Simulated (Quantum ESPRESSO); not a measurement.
The system is Sc2C.

```
Sc C
1.0
     3.33284    0.00000    0.00000
    -1.66642    2.88632    0.00000
     0.00000    0.00000    5.64987
Sc C
2 1
Direct
  0.33333 0.66667 0.28244
  0.66667 0.33333 0.71756
  0.00000 0.00000 0.50000
```

The cell comes from a database or a generator and needn't be the stable form of this composition.

| Quantity | Value |
| --- | --- |
| Program | Quantum ESPRESSO 7.5 |
| Task | single point |
| Functional | PBE |
| Potentials or basis | SSSP 1.3 efficiency PBE |
| Cutoff | 816 eV |
| Density cutoff | 5987 eV |
| k mesh | 9 × 9 × 5 |
| Occupations | fermi-dirac, width 0.05 eV |
| Spin | no spin polarisation |

On this cell: pressure -0.3 GPa; largest force 0.036 eV/Å; band gap on the k mesh none (metal or under the smearing width).

The same run follows on a disturbed copy (atoms moved at random, drawn with an rms of 0.05 Å):

```
CELL_PARAMETERS angstrom
3.33284 0.00000 0.00000
-1.66642 2.88632 0.00000
0.00000 0.00000 5.64987
ATOMIC_POSITIONS crystal
Sc 0.33474 0.67270 0.27342
Sc 0.66439 0.32179 0.70835
C 0.00289 0.00530 0.49429
```

**Question.** What does the disturbed cell give?

**Answer.** The energy (extrapolated to zero smearing) moves by +2.7 meV/atom; pressure -0.2 GPa; largest force 0.271 eV/Å; band gap on the k mesh none (metal or under the smearing width).

Forces on the atoms (eV/Å):
```
Sc   0.047 -0.095  0.099
Sc  -0.073  0.250  0.072
C    0.026 -0.155 -0.171
```

Stress tensor (GPa, compression positive):
```
-0.38 -0.02 -0.42
-0.02 -0.57  1.18
-0.42  1.18  0.38
```

Cost: of two timed runs behind this (PBE single point; inputs of 3 atoms), the shorter took 76 s of wall time and the longer 4 min, on one thread of Intel Xeon Platinum 8488C (Sapphire Rapids). Launch command: `OMP_NUM_THREADS=1 pw.x -in pw.in > pw.out`. The hosts were shared, so the times are rough.
